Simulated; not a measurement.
# TiH (quartet): PBE-QIDH, RPA-PBE over a scan of the distance Ti1–H2, def2-TZVPP

Aim: run TiH (quartet) with these functionals over a scan of the distance Ti1–H2, and hold them against the top wave-function level at the same points.

Method: def2-TZVPP, all electrons in the functionals, frozen cores in the correlation of double hybrids and RPA; program: unnamed code, Gaussian basis.

The runs, in order: PBE-QIDH, RPA-PBE, at 1.428 Å; 1.571 Å; 1.754 Å; 1.935 Å; 2.141 Å; 2.398 Å; 2.854 Å; 3.245 Å; 3.912 Å; 4.635 Å; 5.850 Å.

22 further runs of the same task are left out: 16 for a known fault of the program, 6 that didn't finish.

## Step 1: The system

The geometry derives from a PBE0/def2-TZVP stationary point (not a proven minimum). One bond is set to the value named and the two fragments are kept rigid.

2 atoms, charge 0, spin multiplicity 4.

Atoms are counted from 1 here; the program's logs count them from 0.

Bond lengths: Ti1–H2 1.754 Å.

No dispersion term is added.

The geometry shown and the zero of energy belong to the point 1.754 Å. The yardstick, UCCSD(T), and other wave-function levels (R restricted, U unrestricted, valence and pair active spaces) come from earlier runs.

## Step 2: PBE-QIDH, 1.428 Å

in.yaml

```yaml
crystal:
  periodic: [false, false, false]
  atoms:
    - {symbol: Ti, position_ang: [0.000000, 0.000000, 0.000000]}
    - {symbol: H, position_ang: [0.000000, 0.000000, 1.428000]}
basis:
  gaussian: {orbitals: def2-TZVPP}
magnetization: {spin_polarized: true, initial_magnetization: 3}
hamiltonian: {xc: {name: PBE-QIDH}}
correlation: {electrons: outside_noble_gas}
```

On the command line:

```console
> dft run in.yaml --threads 1 --pin off --events-out ev --progress --plain --max-ram 4096MiB --backend cpu
```

What it wrote:

```text
Functional definition: PBE-QIDH
  name "PBE-QIDH"
  cite "Brémond, Sancho-García, Pérez-Jiménez & Adamo, J. Chem. Phys. 141, 031101 (2014) doi:10.1063/1.4890314"
  cite "Perdew, Burke & Ernzerhof, Phys. Rev. Lett. 77, 3865 (1996) doi:10.1103/PhysRevLett.77.3865"
  parameter a = 3^(-1/3)
  parameter c = 1/3
  exchange = (1 - a)*pbe_x + a*exact_x
  correlation = (1 - c)*pbe_c + c*(mp2_os + mp2_ss)
512 factors; integrals over basis functions are off by at most 1.3e-3 eV
mean field evaluation 1: about -23113.3316 eV, gradient 1.8e1 eV
mean field evaluation 2: about -23113.3353 eV, gradient 1.8e1 eV
mean field evaluation 4: about -23114.8339 eV, gradient 2.6e0 eV
mean field evaluation 8: about -23114.9647 eV, gradient 3.3e-1 eV
mean field evaluation 16: about -23114.9712 eV, gradient 6.2e-4 eV
mean field evaluation 32: about -23115.4086 eV, gradient 3.7e-1 eV
mean field evaluation 64: about -23115.3256 eV, gradient 5.3e-1 eV
mean field -23115.40822595 eV, -849.4755841171 hartree, gradient 2.3e-6 eV, S^2 3.762644; 8 other end points of the search recorded, 0 dependent functions left out
9 core orbitals not correlated: weight in the atoms' cores, before any rotation towards them, 0.998 or more for the frozen orbitals, at most 0.001 for the correlated occupied ones
reference -23115.40823870 eV, -849.4755845857 hartree; 4, 1 occupied and 65, 68 virtual orbitals, 512 factors
second order -1.96125404 eV of doubles, -0.00000000 eV of singles
Total energy: -23116.06199005 eV, -849.4996095046 hartree
```

Run time: 8 s. Hardware: 1 thread of AMD EPYC 7R13, shared host.

From the report: ⟨S²⟩ of the determinant 3.763 (pure quartet: 3.75).

## Step 3: PBE-QIDH, 1.571 Å

Edit in.yaml of step 2 so:

```diff
@@ -4,3 +4,3 @@
     - {symbol: Ti, position_ang: [0.000000, 0.000000, 0.000000]}
-    - {symbol: H, position_ang: [0.000000, 0.000000, 1.428000]}
+    - {symbol: H, position_ang: [0.000000, 0.000000, 1.571000]}
 basis:
```

Same command.

What it wrote, shortened:

```text
Functional definition: PBE-QIDH
  name "PBE-QIDH"
  cite "Brémond, Sancho-García, Pérez-Jiménez & Adamo, J. Chem. Phys. 141, 031101 (2014) doi:10.1063/1.4890314"
  cite "Perdew, Burke & Ernzerhof, Phys. Rev. Lett. 77, 3865 (1996) doi:10.1103/PhysRevLett.77.3865"
[...]
514 factors; integrals over basis functions are off by at most 5.8e-4 eV
[...]
mean field -23116.04178711 eV, -849.4988670603 hartree, gradient 3.8e-6 eV, S^2 3.759704; 8 other end points of the search recorded, 0 dependent functions left out
9 core orbitals not correlated: weight in the atoms' cores, before any rotation towards them, 0.999 or more for the frozen orbitals, at most 0.001 for the correlated occupied ones
reference -23116.04179995 eV, -849.4988675324 hartree; 4, 1 occupied and 65, 68 virtual orbitals, 514 factors
second order -1.83112469 eV of doubles, -0.00000000 eV of singles
Total energy: -23116.65217485 eV, -849.5212983962 hartree
```

Run time: 9 s. Hardware: 1 thread of AMD EPYC 7R13, shared host.

From the report: ⟨S²⟩ of the determinant 3.760 (pure quartet: 3.75).

## Step 4: PBE-QIDH, 1.754 Å

Edit in.yaml of step 3 so:

```diff
@@ -4,3 +4,3 @@
     - {symbol: Ti, position_ang: [0.000000, 0.000000, 0.000000]}
-    - {symbol: H, position_ang: [0.000000, 0.000000, 1.571000]}
+    - {symbol: H, position_ang: [0.000000, 0.000000, 1.753968]}
 basis:
```

Launched as before.

What it wrote, shortened:

```text
Functional definition: PBE-QIDH
  name "PBE-QIDH"
  cite "Brémond, Sancho-García, Pérez-Jiménez & Adamo, J. Chem. Phys. 141, 031101 (2014) doi:10.1063/1.4890314"
  cite "Perdew, Burke & Ernzerhof, Phys. Rev. Lett. 77, 3865 (1996) doi:10.1103/PhysRevLett.77.3865"
[...]
510 factors; integrals over basis functions are off by at most 1.2e-3 eV
[...]
mean field -23116.32481144 eV, -849.5092680127 hartree, gradient 5.0e-6 eV, S^2 3.756976; 8 other end points of the search recorded, 0 dependent functions left out
9 core orbitals not correlated: weight in the atoms' cores, before any rotation towards them, 0.999 or more for the frozen orbitals, at most 0.000 for the correlated occupied ones
reference -23116.32482408 eV, -849.5092684771 hartree; 4, 1 occupied and 65, 68 virtual orbitals, 510 factors
second order -1.69899153 eV of doubles, -0.00000000 eV of singles
Total energy: -23116.89115459 eV, -849.5300807395 hartree
```

Run time: 10 s. Hardware: 1 thread of AMD EPYC 7R13, shared host.

From the report: ⟨S²⟩ of the determinant 3.757 (pure quartet: 3.75).

## Step 5: PBE-QIDH, 1.935 Å

Edit in.yaml of step 4 so:

```diff
@@ -4,3 +4,3 @@
     - {symbol: Ti, position_ang: [0.000000, 0.000000, 0.000000]}
-    - {symbol: H, position_ang: [0.000000, 0.000000, 1.753968]}
+    - {symbol: H, position_ang: [0.000000, 0.000000, 1.935000]}
 basis:
```

Launched as before.

What it wrote, shortened:

```text
Functional definition: PBE-QIDH
  name "PBE-QIDH"
  cite "Brémond, Sancho-García, Pérez-Jiménez & Adamo, J. Chem. Phys. 141, 031101 (2014) doi:10.1063/1.4890314"
  cite "Perdew, Burke & Ernzerhof, Phys. Rev. Lett. 77, 3865 (1996) doi:10.1103/PhysRevLett.77.3865"
[...]
510 factors; integrals over basis functions are off by at most 9.9e-4 eV
[...]
mean field -23116.26563299 eV, -849.5070932447 hartree, gradient 2.7e-6 eV, S^2 3.755203; 8 other end points of the search recorded, 0 dependent functions left out
9 core orbitals not correlated: weight in the atoms' cores, before any rotation towards them, 0.999 or more for the frozen orbitals, at most 0.000 for the correlated occupied ones
reference -23116.26564529 eV, -849.5070936968 hartree; 4, 1 occupied and 65, 68 virtual orbitals, 510 factors
second order -1.60441019 eV of doubles, -0.00000000 eV of singles
Total energy: -23116.80044869 eV, -849.5267473592 hartree
```

Run time: 11 s. Hardware: 1 thread of AMD EPYC 7R13, shared host.

From the report: ⟨S²⟩ of the determinant 3.755 (pure quartet: 3.75).

From 1.754 Å: +2.1 kcal/mol.

## Step 6: PBE-QIDH, 2.141 Å

Edit in.yaml of step 5 so:

```diff
@@ -4,3 +4,3 @@
     - {symbol: Ti, position_ang: [0.000000, 0.000000, 0.000000]}
-    - {symbol: H, position_ang: [0.000000, 0.000000, 1.935000]}
+    - {symbol: H, position_ang: [0.000000, 0.000000, 2.141000]}
 basis:
```

Launched as before.

What it wrote, shortened:

```text
Functional definition: PBE-QIDH
  name "PBE-QIDH"
  cite "Brémond, Sancho-García, Pérez-Jiménez & Adamo, J. Chem. Phys. 141, 031101 (2014) doi:10.1063/1.4890314"
  cite "Perdew, Burke & Ernzerhof, Phys. Rev. Lett. 77, 3865 (1996) doi:10.1103/PhysRevLett.77.3865"
[...]
506 factors; integrals over basis functions are off by at most 1.2e-3 eV
[...]
mean field -23115.98464160 eV, -849.4967670017 hartree, gradient 2.5e-6 eV, S^2 3.754129; 8 other end points of the search recorded, 0 dependent functions left out
9 core orbitals not correlated: weight in the atoms' cores, before any rotation towards them, 1.000 or more for the frozen orbitals, at most 0.000 for the correlated occupied ones
reference -23115.98465356 eV, -849.4967674410 hartree; 4, 1 occupied and 65, 68 virtual orbitals, 506 factors
second order -1.53274318 eV of doubles, -0.00000000 eV of singles
Total energy: -23116.49556795 eV, -849.5155431987 hartree
```

It took 10 s on 1 thread of AMD EPYC 7R13, shared host.

From the report: ⟨S²⟩ of the determinant 3.754 (pure quartet: 3.75).

From 1.754 Å: +9.1 kcal/mol.

## Step 7: PBE-QIDH, 2.398 Å

Edit in.yaml of step 6 so:

```diff
@@ -4,3 +4,3 @@
     - {symbol: Ti, position_ang: [0.000000, 0.000000, 0.000000]}
-    - {symbol: H, position_ang: [0.000000, 0.000000, 2.141000]}
+    - {symbol: H, position_ang: [0.000000, 0.000000, 2.398000]}
 basis:
```

Launched as before.

What it wrote, shortened:

```text
Functional definition: PBE-QIDH
  name "PBE-QIDH"
  cite "Brémond, Sancho-García, Pérez-Jiménez & Adamo, J. Chem. Phys. 141, 031101 (2014) doi:10.1063/1.4890314"
  cite "Perdew, Burke & Ernzerhof, Phys. Rev. Lett. 77, 3865 (1996) doi:10.1103/PhysRevLett.77.3865"
[...]
503 factors; integrals over basis functions are off by at most 1.5e-3 eV
[...]
mean field -23115.49930909 eV, -849.4789313608 hartree, gradient 2.9e-7 eV, S^2 3.756382; 8 other end points of the search recorded, 0 dependent functions left out
9 core orbitals not correlated: weight in the atoms' cores, before any rotation towards them, 1.000 or more for the frozen orbitals, at most 0.000 for the correlated occupied ones
reference -23115.49932065 eV, -849.4789317857 hartree; 4, 1 occupied and 65, 68 virtual orbitals, 503 factors
second order -1.47955424 eV of doubles, -0.00000000 eV of singles
Total energy: -23115.99250540 eV, -849.4970559909 hartree
```

Wall time 12 s (1 thread of AMD EPYC 7R13, shared host).

From the report: ⟨S²⟩ of the determinant 3.756 (pure quartet: 3.75).

From 1.754 Å: +20.7 kcal/mol.

## Step 8: PBE-QIDH, 2.854 Å

Edit in.yaml of step 7 so:

```diff
@@ -4,3 +4,3 @@
     - {symbol: Ti, position_ang: [0.000000, 0.000000, 0.000000]}
-    - {symbol: H, position_ang: [0.000000, 0.000000, 2.398000]}
+    - {symbol: H, position_ang: [0.000000, 0.000000, 2.854000]}
 basis:
```

Same command.

What it wrote, shortened:

```text
Functional definition: PBE-QIDH
  name "PBE-QIDH"
  cite "Brémond, Sancho-García, Pérez-Jiménez & Adamo, J. Chem. Phys. 141, 031101 (2014) doi:10.1063/1.4890314"
  cite "Perdew, Burke & Ernzerhof, Phys. Rev. Lett. 77, 3865 (1996) doi:10.1103/PhysRevLett.77.3865"
[...]
501 factors; integrals over basis functions are off by at most 1.3e-3 eV
[...]
mean field -23114.67310298 eV, -849.4485688464 hartree, gradient 1.4e-6 eV, S^2 3.851730; 8 other end points of the search recorded, 0 dependent functions left out
9 core orbitals not correlated: weight in the atoms' cores, before any rotation towards them, 1.000 or more for the frozen orbitals, at most 0.000 for the correlated occupied ones
reference -23114.67311393 eV, -849.4485692487 hartree; 4, 1 occupied and 65, 68 virtual orbitals, 501 factors
second order -1.33133009 eV of doubles, -0.00000000 eV of singles
Total energy: -23115.11689062 eV, -849.4648777414 hartree
```

It took 12 s on 1 thread of AMD EPYC 7R13, shared host.

From the report: ⟨S²⟩ of the determinant 3.852 (pure quartet: 3.75).

From 1.754 Å: +40.9 kcal/mol.

## Step 9: PBE-QIDH, 3.245 Å

Edit in.yaml of step 8 so:

```diff
@@ -4,3 +4,3 @@
     - {symbol: Ti, position_ang: [0.000000, 0.000000, 0.000000]}
-    - {symbol: H, position_ang: [0.000000, 0.000000, 2.854000]}
+    - {symbol: H, position_ang: [0.000000, 0.000000, 3.245000]}
 basis:
```

Same command.

What it wrote, shortened:

```text
Functional definition: PBE-QIDH
  name "PBE-QIDH"
  cite "Brémond, Sancho-García, Pérez-Jiménez & Adamo, J. Chem. Phys. 141, 031101 (2014) doi:10.1063/1.4890314"
  cite "Perdew, Burke & Ernzerhof, Phys. Rev. Lett. 77, 3865 (1996) doi:10.1103/PhysRevLett.77.3865"
[...]
499 factors; integrals over basis functions are off by at most 1.7e-3 eV
[...]
mean field -23114.30370852 eV, -849.4349938503 hartree, gradient 1.1e-6 eV, S^2 3.893536; 8 other end points of the search recorded, 0 dependent functions left out
9 core orbitals not correlated: weight in the atoms' cores, before any rotation towards them, 1.000 or more for the frozen orbitals, at most 0.000 for the correlated occupied ones
reference -23114.30371936 eV, -849.4349942486 hartree; 4, 1 occupied and 65, 68 virtual orbitals, 499 factors
second order -1.23364206 eV of doubles, -0.00000000 eV of singles
Total energy: -23114.71493338 eV, -849.4501060851 hartree
```

Wall time 23 s (1 thread of AMD EPYC 7R13, shared host).

From the report: ⟨S²⟩ of the determinant 3.894 (pure quartet: 3.75).

From 1.754 Å: +50.2 kcal/mol.

## Step 10: PBE-QIDH, 3.912 Å

Edit in.yaml of step 9 so:

```diff
@@ -4,3 +4,3 @@
     - {symbol: Ti, position_ang: [0.000000, 0.000000, 0.000000]}
-    - {symbol: H, position_ang: [0.000000, 0.000000, 3.245000]}
+    - {symbol: H, position_ang: [0.000000, 0.000000, 3.912000]}
 basis:
```

Same command.

What it wrote, shortened:

```text
Functional definition: PBE-QIDH
  name "PBE-QIDH"
  cite "Brémond, Sancho-García, Pérez-Jiménez & Adamo, J. Chem. Phys. 141, 031101 (2014) doi:10.1063/1.4890314"
  cite "Perdew, Burke & Ernzerhof, Phys. Rev. Lett. 77, 3865 (1996) doi:10.1103/PhysRevLett.77.3865"
[...]
499 factors; integrals over basis functions are off by at most 1.7e-3 eV
[...]
mean field -23114.13971089 eV, -849.4289670487 hartree, gradient 2.5e-9 eV, S^2 3.780267; 8 other end points of the search recorded, 0 dependent functions left out
9 core orbitals not correlated: weight in the atoms' cores, before any rotation towards them, 1.000 or more for the frozen orbitals, at most 0.000 for the correlated occupied ones
reference -23114.13972192 eV, -849.4289674539 hartree; 4, 1 occupied and 65, 68 virtual orbitals, 499 factors
second order -1.29337909 eV of doubles, -0.00000000 eV of singles
Total energy: -23114.57084828 eV, -849.4448110555 hartree
```

It took 44 s on 1 thread of AMD EPYC 7R13, shared host.

From the report: ⟨S²⟩ of the determinant 3.780 (pure quartet: 3.75).

From 1.754 Å: +53.5 kcal/mol.

## Step 11: PBE-QIDH, 4.635 Å

Edit in.yaml of step 10 so:

```diff
@@ -4,3 +4,3 @@
     - {symbol: Ti, position_ang: [0.000000, 0.000000, 0.000000]}
-    - {symbol: H, position_ang: [0.000000, 0.000000, 3.912000]}
+    - {symbol: H, position_ang: [0.000000, 0.000000, 4.635000]}
 basis:
```

The command is unchanged.

What it wrote, shortened:

```text
Functional definition: PBE-QIDH
  name "PBE-QIDH"
  cite "Brémond, Sancho-García, Pérez-Jiménez & Adamo, J. Chem. Phys. 141, 031101 (2014) doi:10.1063/1.4890314"
  cite "Perdew, Burke & Ernzerhof, Phys. Rev. Lett. 77, 3865 (1996) doi:10.1103/PhysRevLett.77.3865"
[...]
499 factors; integrals over basis functions are off by at most 1.8e-3 eV
[...]
mean field -23114.12404113 eV, -849.4283911954 hartree, gradient 1.5e-7 eV, S^2 3.756222; 8 other end points of the search recorded, 0 dependent functions left out
9 core orbitals not correlated: weight in the atoms' cores, before any rotation towards them, 1.000 or more for the frozen orbitals, at most 0.000 for the correlated occupied ones
reference -23114.12405236 eV, -849.4283916083 hartree; 4, 1 occupied and 65, 68 virtual orbitals, 499 factors
second order -1.30392149 eV of doubles, -0.00000000 eV of singles
Total energy: -23114.55869286 eV, -849.4443643519 hartree
```

Wall time 50 s (1 thread of AMD EPYC 7R13, shared host).

From the report: ⟨S²⟩ of the determinant 3.756 (pure quartet: 3.75).

From 1.754 Å: +53.8 kcal/mol.

## Step 12: PBE-QIDH, 5.850 Å

Edit in.yaml of step 11 so:

```diff
@@ -4,3 +4,3 @@
     - {symbol: Ti, position_ang: [0.000000, 0.000000, 0.000000]}
-    - {symbol: H, position_ang: [0.000000, 0.000000, 4.635000]}
+    - {symbol: H, position_ang: [0.000000, 0.000000, 5.850000]}
 basis:
```

Same command.

What it wrote, shortened:

```text
Functional definition: PBE-QIDH
  name "PBE-QIDH"
  cite "Brémond, Sancho-García, Pérez-Jiménez & Adamo, J. Chem. Phys. 141, 031101 (2014) doi:10.1063/1.4890314"
  cite "Perdew, Burke & Ernzerhof, Phys. Rev. Lett. 77, 3865 (1996) doi:10.1103/PhysRevLett.77.3865"
[...]
499 factors; integrals over basis functions are off by at most 1.5e-3 eV
[...]
mean field -23114.12215693 eV, -849.4283219525 hartree, gradient 2.2e-9 eV, S^2 3.754896; 12 other end points of the search recorded, 0 dependent functions left out
9 core orbitals not correlated: weight in the atoms' cores, before any rotation towards them, 1.000 or more for the frozen orbitals, at most 0.000 for the correlated occupied ones
reference -23114.12216969 eV, -849.4283224212 hartree; 4, 1 occupied and 65, 68 virtual orbitals, 499 factors
second order -1.30152373 eV of doubles, -0.00000000 eV of singles
Total energy: -23114.55601093 eV, -849.4442657929 hartree
```

It took 1.8 min on 1 thread of AMD EPYC 7R13, shared host.

From the report: ⟨S²⟩ of the determinant 3.755 (pure quartet: 3.75).

From 1.754 Å: +53.8 kcal/mol.

## Step 13: RPA-PBE, 1.428 Å

in.yaml

```yaml
crystal:
  periodic: [false, false, false]
  atoms:
    - {symbol: Ti, position_ang: [0.000000, 0.000000, 0.000000]}
    - {symbol: H, position_ang: [0.000000, 0.000000, 1.428000]}
basis:
  gaussian: {orbitals: def2-TZVPP}
magnetization: {spin_polarized: true, initial_magnetization: 3}
hamiltonian: {xc: {name: PBE}}
correlation: {method: rpa, electrons: outside_noble_gas}
```

Launched as before.

What it wrote, shortened:

```text
Functional definition: PBE
  name "PBE"
  cite "Perdew, Burke & Ernzerhof, Phys. Rev. Lett. 77, 3865 (1996) doi:10.1103/PhysRevLett.77.3865"
  parent pbe
[...]
512 factors; integrals over basis functions are off by at most 1.3e-3 eV
[...]
mean field -23121.22311300 eV, -849.6892772747 hartree, gradient 3.0e-6 eV, S^2 3.756297; 13 other end points of the search recorded, 0 dependent functions left out
9 core orbitals not correlated: weight in the atoms' cores, before any rotation towards them, 0.998 or more for the frozen orbitals, at most 0.001 for the correlated occupied ones
reference -23099.36293358 eV, -848.8859304986 hartree; 4, 1 occupied and 65, 68 virtual orbitals, 512 factors
Total energy: -23104.42917083 eV, -849.0721112833 hartree
```

Wall time 17 s (1 thread of AMD EPYC 7R13, shared host).

From the report: ⟨S²⟩ of the determinant 3.756 (pure quartet: 3.75).

## Step 14: RPA-PBE, 1.571 Å

Edit in.yaml of step 13 so:

```diff
@@ -4,3 +4,3 @@
     - {symbol: Ti, position_ang: [0.000000, 0.000000, 0.000000]}
-    - {symbol: H, position_ang: [0.000000, 0.000000, 1.428000]}
+    - {symbol: H, position_ang: [0.000000, 0.000000, 1.571000]}
 basis:
```

Same command.

What it wrote, shortened:

```text
Functional definition: PBE
  name "PBE"
  cite "Perdew, Burke & Ernzerhof, Phys. Rev. Lett. 77, 3865 (1996) doi:10.1103/PhysRevLett.77.3865"
  parent pbe
[...]
514 factors; integrals over basis functions are off by at most 5.8e-4 eV
[...]
mean field -23121.74262845 eV, -849.7083691157 hartree, gradient 2.3e-6 eV, S^2 3.758103; 21 other end points of the search recorded, 0 dependent functions left out
9 core orbitals not correlated: weight in the atoms' cores, before any rotation towards them, 0.999 or more for the frozen orbitals, at most 0.001 for the correlated occupied ones
reference -23100.02197345 eV, -848.9101497670 hartree; 4, 1 occupied and 65, 68 virtual orbitals, 514 factors
Total energy: -23105.05207433 eV, -849.0950025650 hartree
```

Wall time 22 s (1 thread of AMD EPYC 7R13, shared host).

From the report: ⟨S²⟩ of the determinant 3.758 (pure quartet: 3.75).

## Step 15: RPA-PBE, 1.754 Å

Edit in.yaml of step 14 so:

```diff
@@ -4,3 +4,3 @@
     - {symbol: Ti, position_ang: [0.000000, 0.000000, 0.000000]}
-    - {symbol: H, position_ang: [0.000000, 0.000000, 1.571000]}
+    - {symbol: H, position_ang: [0.000000, 0.000000, 1.753968]}
 basis:
```

The command is unchanged.

What it wrote, shortened:

```text
Functional definition: PBE
  name "PBE"
  cite "Perdew, Burke & Ernzerhof, Phys. Rev. Lett. 77, 3865 (1996) doi:10.1103/PhysRevLett.77.3865"
  parent pbe
[...]
510 factors; integrals over basis functions are off by at most 1.2e-3 eV
[...]
mean field -23121.92232468 eV, -849.7149728300 hartree, gradient 5.4e-6 eV, S^2 3.761132; 11 other end points of the search recorded, 0 dependent functions left out
9 core orbitals not correlated: weight in the atoms' cores, before any rotation towards them, 1.000 or more for the frozen orbitals, at most 0.000 for the correlated occupied ones
reference -23100.31490401 eV, -848.9209147664 hartree; 4, 1 occupied and 65, 68 virtual orbitals, 510 factors
Total energy: -23105.32022641 eV, -849.1048569719 hartree
```

Wall time 17 s (1 thread of AMD EPYC 7R13, shared host).

From the report: ⟨S²⟩ of the determinant 3.761 (pure quartet: 3.75).

## Step 16: RPA-PBE, 1.935 Å

Edit in.yaml of step 15 so:

```diff
@@ -4,3 +4,3 @@
     - {symbol: Ti, position_ang: [0.000000, 0.000000, 0.000000]}
-    - {symbol: H, position_ang: [0.000000, 0.000000, 1.753968]}
+    - {symbol: H, position_ang: [0.000000, 0.000000, 1.935000]}
 basis:
```

Same command.

What it wrote, shortened:

```text
Functional definition: PBE
  name "PBE"
  cite "Perdew, Burke & Ernzerhof, Phys. Rev. Lett. 77, 3865 (1996) doi:10.1103/PhysRevLett.77.3865"
  parent pbe
[...]
510 factors; integrals over basis functions are off by at most 9.9e-4 eV
[...]
mean field -23121.80441289 eV, -849.7106396517 hartree, gradient 5.5e-6 eV, S^2 3.765598; 11 other end points of the search recorded, 0 dependent functions left out
9 core orbitals not correlated: weight in the atoms' cores, before any rotation towards them, 1.000 or more for the frozen orbitals, at most 0.000 for the correlated occupied ones
reference -23100.24534463 eV, -848.9183585064 hartree; 4, 1 occupied and 65, 68 virtual orbitals, 510 factors
Total energy: -23105.25440727 eV, -849.1024381633 hartree
```

Wall time 18 s (1 thread of AMD EPYC 7R13, shared host).

From the report: ⟨S²⟩ of the determinant 3.766 (pure quartet: 3.75).

From 1.754 Å: +1.5 kcal/mol.

(Continued in part 2 of 2.)
